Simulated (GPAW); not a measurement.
The system is Ti3As.

```
As Ti
1.0
     5.02177    0.00000    0.00000
     0.00000    5.02177    0.00000
     0.00000    0.00000    5.02177
As Ti
2 6
Direct
  0.00000 0.00000 0.00000
  0.50000 0.50000 0.50000
  0.00000 0.50000 0.75000
  0.00000 0.50000 0.25000
  0.75000 0.00000 0.50000
  0.25000 0.00000 0.50000
  0.50000 0.75000 0.00000
  0.50000 0.25000 0.00000
```

The cell comes from a database or a generator and needn't be the stable form of this composition.

| Item | Value |
| --- | --- |
| Program | GPAW 26.7.0 |
| Task | relaxation of cell and atoms |
| Functional | PBEsol |
| Potentials or basis | PAW data sets generated in the run's folder for this functional |
| Cutoff | 600 eV |
| Basis | pw |
| k mesh | 4 × 4 × 4 |
| Occupations | fermi-dirac, width 0.05 eV |
| Spin | no spin polarisation |

At the start: pressure -5.0 GPa; volume 15.83 Å³/atom.

Q: Where does the relaxation end?

A: Over 4 steps the energy falls by 6.9 meV/atom and the volume is 15.23 Å³/atom (-3.8 %); space group Pm-3n (No. 223, to 0.05 Å).

Step by step:
| step | energy change (eV) | largest force (eV/Å) | pressure (GPa) | volume (Å³) |
| --- | --- | --- | --- | --- |
| 1 | 0.0000 | 0.0000 | -5.01 | 126.64 |
| 2 | -0.0090 | 0.0000 | -4.69 | 126.30 |
| 3 | -0.0548 | 0.0000 | 0.22 | 121.62 |
| 4 | -0.0551 | 0.0000 | -0.01 | 121.82 |

Final structure:
```
CELL_PARAMETERS angstrom
4.95717 0.00000 0.00000
0.00000 4.95717 0.00000
0.00000 0.00000 4.95717
ATOMIC_POSITIONS crystal
As 0.00000 0.00000 0.00000
As 0.50000 0.50000 0.50000
Ti 0.00000 0.50000 0.75000
Ti 0.00000 0.50000 0.25000
Ti 0.75000 0.00000 0.50000
Ti 0.25000 0.00000 0.50000
Ti 0.50000 0.75000 0.00000
Ti 0.50000 0.25000 0.00000
```

Caveat: the real-space grid changes only in steps as the cell moves.

Timing: the PBEsol cell relaxation behind this (8 atoms in its input) took 4.9 min of wall time on one thread of Arm Neoverse V1. The host was shared, so the time is rough.
